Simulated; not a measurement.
# [Cu(OH)4]- (CuH4O4−): a spread of methods and bases

How do the results and run time of [Cu(OH)4]- (CuH4O4−) respond when the settings are drawn wide?

Program: an electronic-structure code, Gaussian basis. Level of theory: the settings change from run to run. These are calculated values, not measurements.

### 1 The relaxed structure

An earlier PBE0-D4/def2-SVPD relaxation fixed the geometry.

9 atoms, charge -1, spin multiplicity 1.

Atoms are counted from 1 here; the program's logs count them from 0.

Bond lengths: Cu1–O2 1.828 Å, Cu1–O4 1.828 Å, Cu1–O6 1.828 Å, Cu1–O8 1.828 Å, O2–H3 0.963 Å, O4–H5 0.963 Å, O6–H7 0.963 Å, O8–H9 0.963 Å. Angles: O2–Cu1–O4 90.0°, O2–Cu1–O6 180.0°, O2–Cu1–O8 90.0°, O4–Cu1–O6 90.0°, O4–Cu1–O8 180.0°, O6–Cu1–O8 90.0°, Cu1–O2–H3 100.6°, Cu1–O4–H5 100.6°, Cu1–O6–H7 100.6°, Cu1–O8–H9 100.6°.

Geometry (Å):

```xyz
9
charge -1, multiplicity 1
Cu   -0.00005    0.00002    0.00004
O     1.77168    0.44806   -0.04341
H     2.17497   -0.42637   -0.05813
O    -0.44776    1.77222    0.02006
H     0.42647    2.17567   -0.00056
O    -1.77170   -0.44805    0.04348
H    -2.17486    0.42643    0.05798
O     0.44770   -1.77219   -0.01999
H    -0.42646   -2.17580    0.00055
```

### 2 revPBE/x2c-TZVPPall

Options: multiplicity 3, a grid of angular degree 11.

File in.yaml:

```yaml
crystal:
  periodic: [false, false, false]
  atoms:
    - {symbol: Cu, position_ang: [-0.000050, 0.000024, 0.000038]}
    - {symbol: O, position_ang: [1.771676, 0.448056, -0.043411]}
    - {symbol: H, position_ang: [2.174973, -0.426373, -0.058129]}
    - {symbol: O, position_ang: [-0.447759, 1.772223, 0.020060]}
    - {symbol: H, position_ang: [0.426470, 2.175673, -0.000561]}
    - {symbol: O, position_ang: [-1.771700, -0.448054, 0.043478]}
    - {symbol: H, position_ang: [-2.174861, 0.426428, 0.057980]}
    - {symbol: O, position_ang: [0.447698, -1.772191, -0.019994]}
    - {symbol: H, position_ang: [-0.426458, -2.175796, 0.000549]}
basis:
  gaussian: {orbitals: x2c-TZVPPall, final_grid: {core_spheres: 5, valence_spheres: 4, degree: 11}}
total_charge: -1
magnetization: {spin_polarized: true, initial_magnetization: 2}
hamiltonian: {xc: {name: revPBE}}
scf: {omitted_lower_state_checks: [starts]}
```

The run is started by

```bash
> dft run in.yaml --threads 4 --pin off --events-out ev --progress --plain --max-ram 3916MiB
```

What it wrote:

```text
Functional definition: revPBE
  name "revPBE"
  cite "Zhang & Yang, Phys. Rev. Lett. 80, 890 (1998) doi:10.1103/PhysRevLett.80.890"
  cite "Perdew, Burke & Ernzerhof, Phys. Rev. Lett. 77, 3865 (1996) doi:10.1103/PhysRevLett.77.3865"
  parameter kappa = 1.245
  parameter beta = 0.06672455060314922
  exchange = pbe_x(kappa = kappa, mu = beta*pi^2/3)
  correlation = pbe_c(beta = beta)
these checks for a lower state are left out or cut short: starts
1336 factors; their error is unknown
mean field evaluation 1: about -53188.8624 eV, gradient 2.0e2 eV
mean field evaluation 2: about -52682.5106 eV, gradient 5.2e2 eV
mean field evaluation 4: about -53255.3071 eV, gradient 1.1e2 eV
mean field evaluation 8: about -53286.2388 eV, gradient 2.3e1 eV
mean field evaluation 16: about -53287.6446 eV, gradient 1.2e1 eV
mean field -53288.02285342 eV, -1958.2987199442 hartree, gradient 1.6e-5 eV, S^2 2.004413; 0 other end points of the search recorded, 0 dependent functions left out
reference -53288.02291572 eV, -1958.2987222334 hartree; 34, 32 occupied and 210, 212 virtual orbitals, 1336 factors
Total energy: -53288.02291572 eV, -1958.2987222334 hartree
Relativity: scalar
Checks for a lower state left out: starts
```

Wall time 5.5 s (4 threads of Arm Neoverse V1, shared host).

⟨S²⟩ 2.004.

### 3 PBE/def2-SVP

Options: multiplicity 3, atoms shaken by 0.08 Å, the search for lower states set to full.

File in.yaml:

```yaml
crystal:
  periodic: [false, false, false]
  atoms:
    - {symbol: Cu, position_ang: [-0.003924, -0.021242, 0.027124]}
    - {symbol: O, position_ang: [1.675833, 0.502132, 0.021278]}
    - {symbol: H, position_ang: [2.047809, -0.369441, 0.017498]}
    - {symbol: O, position_ang: [-0.538162, 1.613142, 0.015755]}
    - {symbol: H, position_ang: [0.401610, 2.349747, -0.092803]}
    - {symbol: O, position_ang: [-1.887270, -0.474726, -0.054590]}
    - {symbol: H, position_ang: [-2.169760, 0.465983, 0.082786]}
    - {symbol: O, position_ang: [0.378473, -1.736039, 0.077558]}
    - {symbol: H, position_ang: [-0.494051, -2.101905, 0.002541]}
basis:
  gaussian: {orbitals: def2-SVP}
total_charge: -1
magnetization: {spin_polarized: true, initial_magnetization: 2}
hamiltonian: {xc: {name: PBE}}
scf: {lower_state_search: full}
```

Same command.

What it wrote, cut to the lines that bear on the results:

```text
Functional definition: PBE
  name "PBE"
  cite "Perdew, Burke & Ernzerhof, Phys. Rev. Lett. 77, 3865 (1996) doi:10.1103/PhysRevLett.77.3865"
  parent pbe
[...]
1188 factors; their error is unknown
[...]
mean field -52864.22717352 eV, -1942.7245159667 hartree, gradient 1.6e-5 eV, S^2 2.003464; 10 other end points of the search recorded, 0 dependent functions left out
reference -52864.22724319 eV, -1942.7245185271 hartree; 34, 32 occupied and 73, 75 virtual orbitals, 1188 factors
Total energy: -52864.22724319 eV, -1942.7245185271 hartree
```

Wall time 16 s (4 threads of Arm Neoverse V1, shared host).

⟨S²⟩ 2.003.

### 4 B3LYP/x2c-TZVPPall

This run has atoms shaken by 0.03 Å, D4 dispersion.

File in.yaml:

```yaml
crystal:
  periodic: [false, false, false]
  atoms:
    - {symbol: Cu, position_ang: [-0.010523, 0.036611, 0.003109]}
    - {symbol: O, position_ang: [1.778056, 0.486108, -0.066157]}
    - {symbol: H, position_ang: [2.163253, -0.409142, -0.092831]}
    - {symbol: O, position_ang: [-0.431866, 1.760405, 0.027394]}
    - {symbol: H, position_ang: [0.410696, 2.219566, -0.001627]}
    - {symbol: O, position_ang: [-1.789033, -0.476325, 0.090149]}
    - {symbol: H, position_ang: [-2.187561, 0.440621, 0.017149]}
    - {symbol: O, position_ang: [0.479613, -1.796229, -0.015964]}
    - {symbol: H, position_ang: [-0.470002, -2.174732, 0.001082]}
basis:
  gaussian: {orbitals: x2c-TZVPPall}
total_charge: -1
hamiltonian: {xc: {name: B3LYP}, dispersion: d4}
output: {forces: true}
```

The command is unchanged.

What it wrote, cut to the lines that bear on the results:

```text
Functional definition: B3LYP
  name "B3LYP"
  cite "Stephens, Devlin, Chabalowski & Frisch, J. Phys. Chem. 98, 11623 (1994) doi:10.1021/j100096a001"
  cite "Becke, Phys. Rev. A 38, 3098 (1988) doi:10.1103/PhysRevA.38.3098"
  cite "Lee, Yang & Parr, Phys. Rev. B 37, 785 (1988) doi:10.1103/PhysRevB.37.785"
  cite "Vosko, Wilk & Nusair, Can. J. Phys. 58, 1200 (1980) doi:10.1139/p80-159"
[...]
1395 factors; their error is unknown
[...]
mean field -53295.51404678 eV, -1958.5740162223 hartree, gradient 3.7e-5 eV, S^2 0.000000; 0 other end points of the search recorded, 0 dependent functions left out
[...]
reference -53295.51428422 eV, -1958.5740249481 hartree; 33, 33 occupied and 211, 211 virtual orbitals, 1395 factors
Total energy: -53295.80365485 eV, -1958.5846591227 hartree
Relativity: scalar
Atom 0 at    -0.010523     0.036611     0.003109 Å, force     0.798502    -1.827082     0.056801 eV/Å
Atom 1 at     1.778056     0.486108    -0.066157 Å, force    -0.075109    -0.622692    -0.019156 eV/Å
Atom 2 at     2.163253    -0.409142    -0.092831 Å, force    -0.224677     0.535074     0.018668 eV/Å
Atom 3 at    -0.431866     1.760405     0.027394 Å, force    -0.594030     0.826777     0.008940 eV/Å
Atom 4 at     0.410696     2.219566    -0.001627 Å, force     0.140050    -0.116362    -0.019855 eV/Å
Atom 5 at    -1.789033    -0.476325     0.090149 Å, force    -0.286484     1.954540    -0.214536 eV/Å
Atom 6 at    -2.187561     0.440621     0.017149 Å, force     0.527268    -1.630393     0.172526 eV/Å
Atom 7 at     0.479613    -1.796229    -0.015964 Å, force    -2.587874     0.041157     0.039094 eV/Å
Atom 8 at    -0.470002    -2.174732     0.001082 Å, force     2.302354     0.838980    -0.042482 eV/Å
Dipole moment:    -0.023824     0.114761    -0.034096 e Å
```

Wall time 6.5 s (4 threads of Arm Neoverse V1, shared host); peak memory 0.73 GiB.

Largest force 2.588 eV/Å.

### 5 wB97X-V/def2-SVPD

Set apart from the defaults: high accuracy, the search for lower states set to off.

File in.yaml:

```yaml
crystal:
  periodic: [false, false, false]
  atoms:
    - {symbol: Cu, position_ang: [-0.000050, 0.000024, 0.000038]}
    - {symbol: O, position_ang: [1.771676, 0.448056, -0.043411]}
    - {symbol: H, position_ang: [2.174973, -0.426373, -0.058129]}
    - {symbol: O, position_ang: [-0.447759, 1.772223, 0.020060]}
    - {symbol: H, position_ang: [0.426470, 2.175673, -0.000561]}
    - {symbol: O, position_ang: [-1.771700, -0.448054, 0.043478]}
    - {symbol: H, position_ang: [-2.174861, 0.426428, 0.057980]}
    - {symbol: O, position_ang: [0.447698, -1.772191, -0.019994]}
    - {symbol: H, position_ang: [-0.426458, -2.175796, 0.000549]}
basis:
  gaussian: {orbitals: def2-SVPD}
total_charge: -1
hamiltonian: {xc: {name: wB97X-V}}
accuracy: high
scf: {lower_state_search: off}
output: {forces: true}
```

Same command.

What it wrote, cut to the lines that bear on the results:

```text
Functional definition: wB97X-V
  name "wB97X-V"
  cite "Mardirossian & Head-Gordon, Phys. Chem. Chem. Phys. 16, 9904 (2014) doi:10.1039/C3CP54374A"
  cite "Becke, J. Chem. Phys. 107, 8554 (1997) doi:10.1063/1.475007"
  cite "Vydrov & Van Voorhis, J. Chem. Phys. 133, 244103 (2010) doi:10.1063/1.3521275"
[...]
      + integral(e_c_pw_opposite_spin*poly(b97_u_opposite, cos0, cos1)) + vv10(b, c)
[...]
3346 factors; integrals over basis functions are off by at most 4.7e-9 eV
566 factors; integrals over basis functions are off by at most 2.0e-9 eV
[...]
mean field -52876.44401928 eV, -1943.1734767674 hartree, gradient 2.3e-8 eV, S^2 0.000000; 0 other end points of the search recorded, 0 dependent functions left out
[...]
reference -52876.44401908 eV, -1943.1734767601 hartree; 33, 33 occupied and 125, 125 virtual orbitals, 3346 factors
Total energy: -52876.44401908 eV, -1943.1734767601 hartree
Atom 0 at    -0.000050     0.000024     0.000038 Å, force     0.001280    -0.001136     0.000008 eV/Å
Atom 1 at     1.771676     0.448056    -0.043411 Å, force    -0.137339     0.025166     0.003559 eV/Å
Atom 2 at     2.174973    -0.426373    -0.058129 Å, force     0.080560    -0.064326    -0.002301 eV/Å
Atom 3 at    -0.447759     1.772223     0.020060 Å, force    -0.025122    -0.137359    -0.000039 eV/Å
Atom 4 at     0.426470     2.175673    -0.000561 Å, force     0.064715     0.081281    -0.001257 eV/Å
Atom 5 at    -1.771700    -0.448054     0.043478 Å, force     0.136991    -0.025157    -0.003676 eV/Å
Atom 6 at    -2.174861     0.426428     0.057980 Å, force    -0.081578     0.064849     0.002447 eV/Å
Atom 7 at     0.447698    -1.772191    -0.019994 Å, force     0.025374     0.137527    -0.000016 eV/Å
Atom 8 at    -0.426458    -2.175796     0.000549 Å, force    -0.064881    -0.080845     0.001274 eV/Å
Dipole moment:    -0.000030    -0.000041    -0.000073 e Å
Checks for a lower state left out: stability, starts, cluster_reference, orbital_swaps, neighbouring_geometries, increment
```

Wall time 34 s (4 threads of Arm Neoverse V1, shared host); peak memory 0.96 GiB.

Largest force 0.140 eV/Å.

### 6 All runs side by side

```
              level  charge  multiplicity  geometry  functions  energy (eV)   time
revPBE/x2c-TZVPPall      -1             3   relaxed        244   -53288.023  5.5 s
       PBE/def2-SVP      -1             3    shaken        107   -52864.227   16 s
 B3LYP/x2c-TZVPPall      -1             1    shaken        244   -53295.804  6.5 s
  wB97X-V/def2-SVPD      -1             1   relaxed        158   -52876.444   34 s
```

### 7 Results

```
quantity                       value
    runs                           4
quickest  revPBE/x2c-TZVPPall, 5.5 s
 slowest     wB97X-V/def2-SVPD, 34 s
```

The runs differ in state or geometry as well as level, so their energies can't be set against each other. Run time spans a factor of 6, from revPBE/x2c-TZVPPall to wB97X-V/def2-SVPD. The jobs differ in tasks and options as well as level. At the PBE0-D4/def2-SVPD geometry and in the same state, the sound runs without point charges leave forces up to 0.14 eV/Å (wB97X-V/def2-SVPD), against 2.6 eV/Å where the atoms were moved.
